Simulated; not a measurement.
# NbN: response to strain, part 2 of 2

Aim: deform NbN (equal xx and yy strain of -1 %) and compute stress, forces and field gradients with LAPW, PAW and all-electron datasets made for the crystal.

DFT PBE; a database cell (COD). «Crystal datasets» are all-electron PAW datasets made for this crystal.

## Step 5: All-electron PAW on datasets made for the crystal

Contents of input.yaml:

```yaml
crystal:
  lattice:
    - [2.9373311261, 0.0, 0.0]
    - [-1.4686655631, 2.5438033745, 0.0]
    - [0.0, 0.0, 5.538]
  atoms:
    - { symbol: Nb, position: [0.3333333333, 0.6666666667, 0.25] }
    - { symbol: Nb, position: [0.6666666667, 0.3333333333, 0.75] }
    - { symbol: "N", position: [0.0, 0.0, 0.0] }
    - { symbol: "N", position: [0.0, 0.0, 0.5] }
kpoints:
  mp_grid: { grid: [14, 14, 7] }
scf:
  occupations: { method: fermi_dirac, width: 0.05 }
hamiltonian:
  xc: pbe
  pseudopotentials: { kind: all_electron, datasets: crystal }
output:
  forces: true
  stress: true
  eigenvalues: true
  efg: { contact_densities: true }
```

Run with:

```bash
> dft run input.yaml --threads 1 --pin off --max-ram 4096MiB --backend cpu --events-out ev --progress --plain --runs-dir out
```

Log:

```text
hamiltonian.pseudopotentials.datasets: crystal makes datasets for this crystal and solves the spheres of its atoms anew in each pass: cutoff 360.0 eV, the density's 1440.0 eV; for an error of 0.50 meV an atom under PBE, 2.0 meV for the cell; an energy difference from a run of another recipe may be off by several times the error for the cell, under r2SCAN by more, where some 0.1 meV an atom stays at smaller errors; N in spheres of 0.990 Å, 5 of its electrons in bands; Nb in spheres of 1.191 Å, 13 of its electrons in bands
band count auto-derived: 29 (N_el = 36.0; filled up to band 18; 22 by the electrons, moments and atoms)
Nb: output.efg is read without spin–orbit coupling, which moves field gradients at and beside such atoms by some per cent and up to a factor of two; PAW files take it under magnetization.noncollinear and magnetization.spin_orbit
Engine: dft
Pseudopotentials: kind: all_electron
Pseudopotential: Nb, paw, valence charge 13, recommended cutoff 360 eV (normal), Koelling and Harmon's equation, gaussian nucleus
Pseudopotential: N, paw, valence charge 5, recommended cutoff 360 eV (normal), Koelling and Harmon's equation, gaussian nucleus
Functional definition: PBE
  parameter kappa = 0.804
  parameter beta = 0.06672455060314922
  exchange = pbe_x(kappa = kappa, mu = beta*pi^2/3)
  correlation = pbe_c(beta = beta)
Crystal: 4 atoms, lattice volume = 41.380 Å³
Basis set: ecut = 360 eV, 659 PW (Γ), exchange–correlation on 40×40×72 points (8 copies of the dense FFT grid, shifted against one another)
Bands: 29, of which v1, the nominal top of the filled ones, is band 18 counted from 1 (17 counted from 0)
Symmetry: 24 space group operations
Space group: P63/mmc (ITA 194), of the structure as read, at distance tolerance 3.5e-5 Å
k-points: 96 of 1372
Non-local potential: Nb, projectors of the file, l = 0: 2, l = 1: 2, l = 2: 1
Non-local potential: N, projectors of the file, l = 0: 1, l = 1: 2
PAW form: soft (Blöchl's): semilocal exchange-correlation on the pseudo side does not see the compensation charge
PAW one-centre angular grid: Nb, 590 points (default); XC on its mesh's 1841 points in the sphere
PAW one-centre angular grid: N, 110 points (default); XC on its mesh's 1953 points in the sphere
Initial density: superposition of atomic densities (neutral atoms: chi_scale 0, normalization atom)
Initial wavefunctions: pseudopotential atomic-orbital guess
Functional: x = pbe(κ = 0.804, μ = 0.2195149727645171), c = pbe(β = 0.06672455060314922)
iter 1 solved again at ethr=7.21e-2 eV; its pass at ethr=1.00e-1 eV (dr2=2.60e1 eV) is discarded
SCF iter   1: F=—  HF=-210882.172075 eV  |F-HF|=—  |Δ(HF+E_count)|=         —  Δρ=2.23e-1  dr2=2.48e1  ethr=7.21e-2  ⟨swp⟩=2.0  Hψ=14176  notcnv=0
preconditioner: auto → Kerker (q_TF=auto, 2.666 Å⁻¹)  [metal: Δε(μ)=0.034 eV  Ē_g=22.060 eV  σ=0.050 eV  W_gap=0.17  n_scr=10 (ndim 8)  ℏωp=32.7 eV  f_vac=0.000  D(μ)=0.70/eV (n_scr^D=2)]
iter 2 solved again at ethr=5.69e-3 eV; its pass at ethr=6.89e-2 eV (dr2=2.05e0 eV) is discarded
SCF iter   2: F=—  HF=-210876.604667 eV  |F-HF|=—  |Δ(HF+E_count)|=    5.57e0  Δρ=6.46e-2  dr2=2.00e0  ethr=5.69e-3  ⟨swp⟩=2.9  Hψ=11328  notcnv=0  defer=16
SCF iter   3: F=—  HF=-210876.098097 eV  |F-HF|=—  |Δ(HF+E_count)|=   5.07e-1  Δρ=3.53e-2  dr2=2.31e-1  ethr=5.56e-3  ⟨swp⟩=3.3  Hψ=6378  notcnv=0  defer=2
SCF iter   4: F=—  HF=-210876.119194 eV  |F-HF|=—  |Δ(HF+E_count)|=   2.11e-2  Δρ=9.47e-3  dr2=1.52e-2  ethr=6.42e-4  ⟨swp⟩=3.4  Hψ=5962  notcnv=0  defer=6
SCF iter   5: F=—  HF=-210876.117807 eV  |F-HF|=—  |Δ(HF+E_count)|=   1.39e-3  Δρ=1.38e-3  dr2=9.17e-4  ethr=4.22e-5  ⟨swp⟩=3.0  Hψ=6750  notcnv=0  defer=16
SCF iter   6: F=—  HF=-210876.119344 eV  |F-HF|=—  |Δ(HF+E_count)|=   1.54e-3  Δρ=4.40e-4  dr2=2.55e-5  ethr=2.55e-6  ⟨swp⟩=2.5  Hψ=6000  notcnv=0  defer=8
SCF iter   7: F=—  HF=-210876.119365 eV  |F-HF|=—  |Δ(HF+E_count)|=   2.13e-5  Δρ=1.14e-4  dr2=3.68e-6  ethr=7.08e-8  ⟨swp⟩=3.0  Hψ=5231  notcnv=0  defer=2
SCF iter   8: F=—  HF=-210876.119366 eV  |F-HF|=—  |Δ(HF+E_count)|=   5.36e-7  Δρ=2.76e-5  dr2=3.46e-7  ethr=1.02e-8  ⟨swp⟩=2.8  Hψ=4678  notcnv=0  defer=1
SCF iter   9: F=-210876.119366 eV  HF=-210876.119366 eV  |F-HF|=5.03e-9  |Δ(HF+E_count)|=   6.67e-8  Δρ=5.59e-6  dr2=1.40e-8  ethr=9.62e-10  ⟨swp⟩=2.2  Hψ=4567  notcnv=0  defer=1
SCF 1 converged in 9 iterations: F = -210876.119367 eV  dr2 = 1.40e-8
  Residual-converged pass: ⟨swp⟩=3.2  Hψ=6065  notcnv=0  max |occ|·‖R‖ = 6.5e-6 eV (tolerance 6.7e-6 eV)  dr2=1.37e-8  dr2_onsite=2.32e-9  max |Δocc| = 7.5e-10
SCF converged after 9 iterations
Free energy (F): -210876.119367 eV
Harris-Foulkes:  -210876.119367 eV  (|F-HF|=5.03e-9)
Internal energy: -210876.113963 eV  (E = F + TS)
E sigma→0 (E₀):  -210876.116665 eV
Entropy (-TS):   -0.005404 eV (-1.351 meV/atom)
Past the cutoff: the bands carry plane waves up to 1.75 times it, of which those up to 1.5 times it add -0.000277 eV an atom, each by itself; the spheres take 0.000119 eV an atom off the energy for waves past 1.75 times it
By the cutoff:   a pressure is off by up to 0.006 GPa (1.2 times the spheres' own share and the shells' term, over an atom's volume, and 0.004 GPa: a bound that held against runs at twice the plane waves)
Past the cutoffs: a stress includes 0.0022 GPa for waves and charges beyond them, in addition to the slope of what the spheres take
In the spheres:  the bands' charges fall short by 2.1e-7 e at most (sound up to 1e-3)
Fermi energy:    22.700344 eV
--- Per-component energies (eV) ---
  The terms above E_closure are by the made datasets' own strengths, without shells solved beside the bands.
--- Forces (eV/Å), atoms counted from 1 ---
  atom   1  Nb    -0.00000000     0.00000000     0.00000000
  atom   2  Nb     0.00000000    -0.00000000     0.00000000
  atom   3  N      0.00000000    -0.00000000     0.00000000
  atom   4  N      0.00000000    -0.00000000     0.00000000
  max |Σ_I F_I| component: 4.63e-18 eV/Å
--- Stress (GPa, compression-positive) ---
       14.229427       0.000000       0.000000
        0.000000      14.229427       0.000000
        0.000000       0.000000       9.162715
  P = ⅓ Tr σ = 12.5405 GPa (125.405 kbar)
--- PAW observables at the nuclei: V_zz in 10²¹ V/m², potentials from the cell's mean, atoms counted from 1 ---
  atom   1  Nb V_zz =    +3.804405   η = 0.0000   by run symmetry: allowed
            electrostatic potential = -6146.271323 V   contact ρ = 540964.388671 e/Å³
  atom   2  Nb V_zz =    +3.804405   η = 0.0000   by run symmetry: allowed
            electrostatic potential = -6146.271323 V   contact ρ = 540964.388671 e/Å³
  atom   3  N  V_zz =    -0.661318   η = 0.0000   by run symmetry: allowed
            electrostatic potential = -526.715953 V   contact ρ = 1414.435997 e/Å³
  atom   4  N  V_zz =    -0.661318   η = 0.0000   by run symmetry: allowed
            electrostatic potential = -526.715953 V   contact ρ = 1414.435997 e/Å³
--- Band table (eV; the first three rows and the last of 96) ---
  k-point 0: bands = ["-33.3309", "-33.2462", "-10.1030", "-9.2271", "-8.8129", "-8.8129", "-8.7754", "-8.7754", "5.1327", "7.7295", "13.7669", "17.4453", "17.4453", "18.5586", "18.5586", "19.6424", "19.8286", "21.5996", "21.5996", "23.1054", "23.1054", "23.2990", "25.4235", "26.2285", "26.2285", "27.5640"]
  k-point 1: bands = ["-33.3267", "-33.2505", "-10.0627", "-9.2740", "-8.8111", "-8.8111", "-8.7773", "-8.7773", "5.2413", "7.5623", "13.9869", "17.4666", "17.4666", "18.4367", "18.4367", "18.6445", "20.7338", "21.8287", "21.8287", "23.2165", "23.2165", "23.2624", "25.5731", "26.0640", "26.0640", "27.3041"]
  k-point 2: bands = ["-33.3151", "-33.2623", "-9.9483", "-9.4032", "-8.8059", "-8.8059", "-8.7825", "-8.7825", "5.5515", "7.1314", "14.5824", "17.5268", "17.5382", "17.5382", "18.1683", "18.1683", "21.5927", "22.3958", "22.3958", "23.1226", "23.4713", "23.4713", "25.6882", "25.6882", "25.9799", "26.6658"]
  k-point 95: bands = ["-33.1009", "-33.0994", "-9.7957", "-9.7565", "-9.6047", "-9.5768", "-9.2509", "-9.2392", "6.9288", "7.1109", "14.6585", "14.7116", "16.3176", "16.6491", "17.5659", "17.6999", "21.8783", "22.0514", "24.5748", "24.5997", "26.0869", "26.2227", "26.2700", "26.5211", "27.8661", "28.0689"]
```

It took 18 s on 1 thread of Intel Xeon 6975P-C (Granite Rapids), shared host; peak memory 0.81 GiB.

Result: pressure 12.54 GPa; no gap; Vzz Nb1 3.80 (η = 0.00), N3 -0.66 (η = 0.00) (10²¹ V/m²).

## Step 6: Stress and forces compared

Stress (GPa, compression positive):

```csv
method,xx,yy,zz,yz,xz,xy
LAPW,14.23,14.23,9.16,0.00,0.00,0.00
PAW,14.18,14.18,9.19,0.00,0.00,0.00
crystal datasets,14.23,14.23,9.16,0.00,0.00,0.00
```

| method | pressure (GPa) | Vzz Nb1 (10²¹ V/m²) | Vzz N3 (10²¹ V/m²) | SCF cycles, all passes |
| --- | --- | --- | --- | --- |
| LAPW | 12.54 | – | – | 10 |
| PAW | 12.52 | 3.77 | -0.66 | 6 |
| crystal datasets | 12.54 | 3.80 | -0.66 | 9 |

## Step 7: What came out

What follows sums up all 2 parts.

| quantity | value |
| --- | --- |
| pressure | LAPW 12.54, PAW 12.52, crystal datasets 12.54 GPa |
| largest shear or deviatoric stress (LAPW) | 3.38 GPa |

In words: The largest part of the stress beyond the pressure is 3.38 GPa in size, in the zz component; the atoms are carried along and not relaxed. No run of the undeformed cell stands beside it, so the pressure holds what the given cell had before the change. PAW: stress within 0.04 GPa of LAPW. Crystal datasets: stress within 0.01 GPa of LAPW.
